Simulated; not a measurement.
A run of the program is set up as follows.

The input input.yaml:

```yaml
crystal:
  lattice:
    - [1.3481429083, 0.778350671, 4.4257826307]
    - [-1.3481429083, 0.778350671, 4.4257826307]
    - [0.0, -1.556701342, 4.4257826307]
  atoms:
    - { symbol: Ir, position: [0.0, 0.0, 0.0] }
    - { symbol: Ru, position: [0.5, 0.5, 0.5] }
kpoints:
  mp_grid: { grid: [11, 11, 11] }
scf:
  occupations: { method: fermi_dirac, width: 0.05 }
hamiltonian:
  xc: pbesol
  pseudopotentials: { kind: all_electron, lapw: { basis_error: 0.001 } }
output:
  forces: true
  stress: true
relax:
  f_tol: 0.01
  max_steps: 60
  cell: {}
```

Potentials or basis: all-electron LAPW, scalar-relativistic.

Run with:

```bash
$ dft run input.yaml --threads 1 --pin off --max-ram 3072MiB --backend cpu --events-out ev --progress --plain --runs-dir out
```

**Question.** What does it give for the space group after relaxing (to 0.05 Å)?

**Answer.** R-3m (No. 166).

**Question.** Estimate the relaxed volume.

**Answer.** 13.69 Å³/atom.

**Question.** Predict the relaxed cell.

**Answer.** a = 4.653 Å, b = 4.653 Å, c = 4.653 Å, α = 33.53°, β = 33.53°, γ = 33.53°.

The path:
| step | energy change (eV) | largest force (eV/Å) | volume (Å³) |
| --- | --- | --- | --- |
| 1 | 0.0000 | 0.0000 | 27.86 |
| 2 | -0.0101 | 0.0000 | 27.40 |
| 3 | -0.0102 | 0.0000 | 27.38 |
| 4 | -0.0102 | 0.0000 | 27.38 |

Spin-orbit coupling is left out, which matters for the levels of Ir.

Time and hardware: the PBEsol cell relaxation behind this (2 atoms in its input) needed 13 min on one thread of Intel Xeon at 2.5 GHz (Skylake/Cascade Lake), with a peak memory of 0.89 GiB. The host was shared, and the program was a development build.
